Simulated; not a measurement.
**CO2 (I-42d): relaxation of the ions from a Python script**

Where do the atoms of CO2 (I-42d) settle in the given cell? Wanted for CO2 (I-42d): a relaxation of the ions.

Computed with the Python package of the program. Level of theory: DFT PBEsol, plane waves, PAW.

## (1) Starting point

The structure is tetragonal, space group I-42d (No. 122). The conventional cell has a = 3.949 Å, b = 3.949 Å, c = 6.028 Å, α = 90.00°, β = 90.00°, γ = 90.00°. C (site symmetry -4) is surrounded by 4 O at 1.40 Å. Around O (site symmetry 2) lie 2 C at 1.40 Å.

The script holds or builds the structure itself.

## (2) The code

Input file relax_co2.py:

```python
"""Ionic relaxation of CO2."""

import dft as az
import matplotlib.pyplot as plt
import numpy as np

lattice = az.Lattice.of(
    (-1.97473, 1.97473, 3.01406),
    (1.97473, -1.97473, 3.01406),
    (1.97473, 1.97473, -3.01406),
)
sites = [
    ("C", (0.75, 0.25, 0.5)),
    ("C", (0.0, 0.0, 0.0)),
    ("O", (0.7098, 0.125, 0.0848)),
    ("O", (0.0402, 0.625, 0.9152)),
    ("O", (0.375, 0.2902, 0.4152)),
    ("O", (0.875, 0.9598, 0.5848)),
]
system = az.Crystal(lattice=lattice)
for symbol, position in sites:
    system = system.atom(symbol, position)
# a displaced start

setup = (
    system.move(4, to=(0.39988, 0.31509, 0.4152)).calculation()
    .basis(41 * az.Ry)
    .occupations(az.OccupationsMethod.FIXED)
    .functional(az.Functional.PBESOL)
    .kpoints(spacing=0.5)
    .scf(tolerance=1e-08)
    .relax(max_steps=40)
)
steps = []


def collect(event):
    if event["event"] == "relax_step":
        steps.append(event["data"])


result = setup.session().plan().execute(on_event=collect)
report = result.report
for s in steps:
    flag = "" if s["accepted"] else "  (rejected)"
    print("step %2d  E = %.5f eV  largest force component = %.4f eV/A%s" % (s["step"], s["lagrangian_ev"], s["allowed_force_max_ev_ang"], flag))

first, last = steps[0], steps[-1]
symbols = [site.symbol for site in result.lattice.sites]
print(f"energy gained {first['lagrangian_ev'] - last['lagrangian_ev']:.4f} eV in {len(steps) - 1} steps")

print("atom   start x y z (A)              end x y z (A)")
for symbol, a, b in zip(symbols, first["positions_ang"], last["positions_ang"]):
    print(f"{symbol:3s}", " ".join(f"{v:8.4f}" for v in a), "  ", " ".join(f"{v:8.4f}" for v in b))

moved = np.linalg.norm(np.array(last["positions_ang"]) - np.array(first["positions_ang"]), axis=1)
print("displacement by atom (A):", " ".join(f"{s}:{d:.3f}" for s, d in zip(symbols, moved)))

fig, (top, bottom) = plt.subplots(2, 1, sharex=True, figsize=(4.5, 4))
top.plot([s["lagrangian_ev"] - last["lagrangian_ev"] for s in steps], "o-")
top.set_ylabel("E - E(final) (eV)")
bottom.semilogy([max(s["allowed_force_max_ev_ang"], 1e-6) for s in steps], "s-")
bottom.set(xlabel="step", ylabel="largest force (eV/A)")
fig.tight_layout()
fig.savefig("relax.png", dpi=100)

n_atoms = len(report["lattice"]["sites"])
print("F =", round(report["free_energy_ev"], 4), "eV for", n_atoms, "atoms")
print("E(sigma -> 0) =", round(report["energy_sigma0_ev"], 4), "eV, TS =", round(report["entropy_ts_ev"], 5), "eV")
print("closed by", report["closed_by"], "after", report["n_iterations"], "iterations")
```

## (3) Running it

Run with:

```sh
$ python relax_co2.py
```

Standard output:

```text
step  1  E = -2732.45094 eV  largest force component = 3.1951 eV/A
step  2  E = -2732.62764 eV  largest force component = 1.5104 eV/A
step  3  E = -2732.69515 eV  largest force component = 0.0092 eV/A
energy gained 0.2442 eV in 2 steps
atom   start x y z (A)              end x y z (A)
C     0.0000   1.9747   1.5070     -0.0000   1.9749   1.5320
C     0.0000   0.0000   0.0000      0.0001  -0.0000   0.0248
O    -0.9874   1.3223   2.2605     -0.9874   1.3316   2.2857
O     2.9621   0.6525  -0.7535      2.9620   0.6432  -0.7283
O     0.6525   0.9873   0.9035      0.6432   0.9873   0.7785
O     1.3223   0.9874   3.7676      1.3317   0.9872   3.7925
displacement by atom (A): C:0.025 C:0.025 O:0.027 O:0.027 O:0.125 O:0.027
F = -2732.6951 eV for 6 atoms
E(sigma -> 0) = -2732.6951 eV, TS = 0.0 eV
closed by deck_thresholds after 9 iterations
```

It took 26 s on 1 thread of Arm Neoverse V2, shared host; peak memory 0.5 GiB.

Lines on the test bed's own set-up are left out of the output.

## (4) The run's own record

The report of the run holds:

| item | value |
| --- | --- |
| SCF cycles in all | 25 |
| k-points solved | 63 |
| plane waves | 1395 |
| bands | 22 |
| valence electrons | 32 |
| free energy (eV) | -2732.69515 |
| Fermi level (eV) | 4.884 |
| lowest empty less highest filled level on the mesh, by band count (eV) | 7.664 |

## (5) The relaxation, step by step

The steps of the relaxation:

| step | energy from step 1 (eV/cell) | largest force component (eV/Å) |
| --- | --- | --- |
| 1 | 0.0000 | 3.1951 |
| 2 | -0.1767 | 1.5104 |
| 3 | -0.2442 | 0.0092 |

Step 1 is the start.

## (6) Results

| quantity | value |
| --- | --- |
| free energy | -2732.6951 eV (-455.4492 eV/atom) |
| moves of the relaxation | 2 |
| energy gained | 40.7 meV/atom |
| last largest force component | 0.0092 eV/Å |

In words: The relaxation took 2 moves; the largest shift is 0.125 Å, of atom 5 (O). The script had first distorted the structure, so the gain undoes that, in part or whole. Within 0.02 Å the atoms end in space group I-42d, from P1 at the start. What to keep in mind:
- Energies along a relaxation are free energies. A last row that repeats the one before re-solves the same geometry more tightly.
- This cell is a computed structure, which may not be the phase found in nature.
